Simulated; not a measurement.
The system is RuRh.

```xyz
2
Lattice="2.7094 0.0000 0.0000 -1.3547 2.3464 0.0000 0.0000 0.0000 4.2984" Properties=species:S:1:pos:R:3 pbc="T T T"
Rh    1.3547    0.7821    0.0000
Ru    0.0000    0.0000    2.1492
```

The cell comes from a database or a generator and needn't be the stable form of this composition.

```yaml
Program: an electronic-structure code
Task: single point
Functional: PBEsol
Potentials_or_basis: built-in PAW
Cutoff: "420 eV (not typed: the program's choice for these potentials)"
k_mesh: 11 × 11 × 6
Occupations: fermi-dirac, width 0.05 eV
Spin: no spin polarisation
```

On this cell: pressure -5.9 GPa; largest force under 0.003 eV/Å; band gap on the k mesh none (metal or under the smearing width).

The same run follows on a disturbed copy (atoms moved at random, drawn with an rms of 0.05 Å):

```
Rh Ru
1.0
     2.70942    0.00000    0.00000
    -1.35471    2.34642    0.00000
     0.00000    0.00000    4.29837
Rh Ru
1 1
Direct
  0.64556 0.34911 0.99522
  0.00491 0.99888 0.50033
```

Q: What changes?

A: The energy (extrapolated to zero smearing) moves by +17.4 meV/atom; pressure -5.3 GPa; largest force 0.684 eV/Å; band gap on the k mesh none (metal or under the smearing width).

Forces on the atoms (eV/Å):
```
Rh   0.590 -0.257  0.232
Ru  -0.590  0.257 -0.232
```

Stress tensor (GPa, compression positive):
```
-6.08  0.94  0.31
 0.94 -5.29 -0.12
 0.31 -0.12 -4.62
```

Caveats: the PAW data sets come from PBE, with cores solved anew for the run's functional, which leaves a small shift of forces and pressure.

Run times: of two timed runs behind this (PBEsol single point; inputs of 2 atoms), the shorter needed 2.7 s of wall time and the longer 9 s, on one thread of Intel Xeon at 2.3 GHz. Launch command: `dft run input.yaml --threads 1 --pin off --max-ram 3584MiB --backend cpu --events-out ev --progress --plain --runs-dir out`. The hosts were shared, so the times are rough. The program was a development build.
